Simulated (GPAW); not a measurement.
Here is a GPAW 26.7.0 calculation.

run.py

```python
from ase import Atoms
from ase.dft.bandgap import bandgap
from ase.io import write
from ase.units import GPa
from gpaw import GPAW, PW

atoms = Atoms(['La', 'Mg', 'O', 'O', 'O'],
              cell=[[3.945789, 0.0, 0.0],
                    [0.0, 3.945789, 0.0],
                    [0.0, 0.0, 3.945789]],
              scaled_positions=[[0.0, 0.0, 0.0],
                                [0.5, 0.5, 0.5],
                                [0.0, 0.5, 0.5],
                                [0.5, 0.0, 0.5],
                                [0.5, 0.5, 0.0]],
              pbc=True)

calc = GPAW(mode=PW(800),
            xc='MGGA_X_R2SCAN+MGGA_C_R2SCAN',
            kpts={'size': (7, 7, 7), 'gamma': True},
            occupations={'name': 'fermi-dirac', 'width': 0.05},
            nbands=38,
            convergence={'density': 1e-05, 'energy': 1e-05},
            maxiter=150,
            txt='gpaw.txt')
atoms.calc = calc
energy = atoms.get_potential_energy()
forces = atoms.get_forces()
stress = atoms.get_stress()
calc.write('gs.gpw')
write('result.traj', atoms)
print(f'Energy: {energy:.6f} eV')
print('Forces (eV/A):')
print(forces.round(4))
print('Stress (GPa):', (stress / GPa).round(3))
print('Fermi level:', round(calc.get_fermi_level(), 4), 'eV')
print(f'Gap: {bandgap(calc)[0]:.4f} eV, direct: {bandgap(calc, direct=True)[0]:.4f} eV')

path = atoms.cell.bandpath('GXMGRX,MR', npoints=60, eps=1e-4)
bs_calc = calc.fixed_density(kpts=path, symmetry='off', nbands=55,
                             convergence={'bands': 'CBM+6.0', 'eigenstates': 1e-6}, txt='bands.txt')
bs = bs_calc.band_structure()
bs.write('bs.json')
print(f'Gap on the path: {bandgap(bs_calc)[0]:.4f} eV')
```

Potentials or basis: GPAW PAW data sets (gpaw-data 1.2.1), pw.

Run with:

```bash
$ OMP_NUM_THREADS=1 python run.py
```

**Question.** Predict the band gap along the path.

**Answer.** None (metal or under the smearing width).

**Question.** Predict the pressure.

**Answer.** -3.4 GPa.

Levels at the corners of the path, in eV from the Fermi level:
```csv
point,band 16,band 17,band 18,band 19,band 20,band 21,band 22,band 23
Γ,-1.03,-1.03,0.24,0.24,0.24,3.94,3.94,4.71
X,-1.99,-1.22,-1.22,-0.39,-0.39,4.47,4.62,4.70
M,-1.80,-1.04,-1.04,-0.51,0.14,4.49,4.49,4.72
Γ,-1.03,-1.03,0.24,0.24,0.24,3.94,3.94,4.71
R,-0.48,-0.48,0.18,0.18,0.18,4.59,4.59,4.59
X,-1.99,-1.22,-1.22,-0.39,-0.39,4.47,4.62,4.70
M,-1.80,-1.04,-1.04,-0.51,0.14,4.49,4.49,4.72
R,-0.48,-0.48,0.18,0.18,0.18,4.59,4.59,4.59
```

Caveat: one-centre terms of the f shell are cut off; the PAW data sets were made with another functional, which shifts forces and pressure a little; spin-orbit coupling is left out, which moves the levels of the heavy elements; an odd number of electrons without spin polarisation forces a metal; a magnetic or distorted state may lie lower.

Cost: the r2SCAN band structure behind this (5 atoms in its input) needed 5.4 min on one thread of Arm Neoverse V2. The host was shared, so the time is rough.
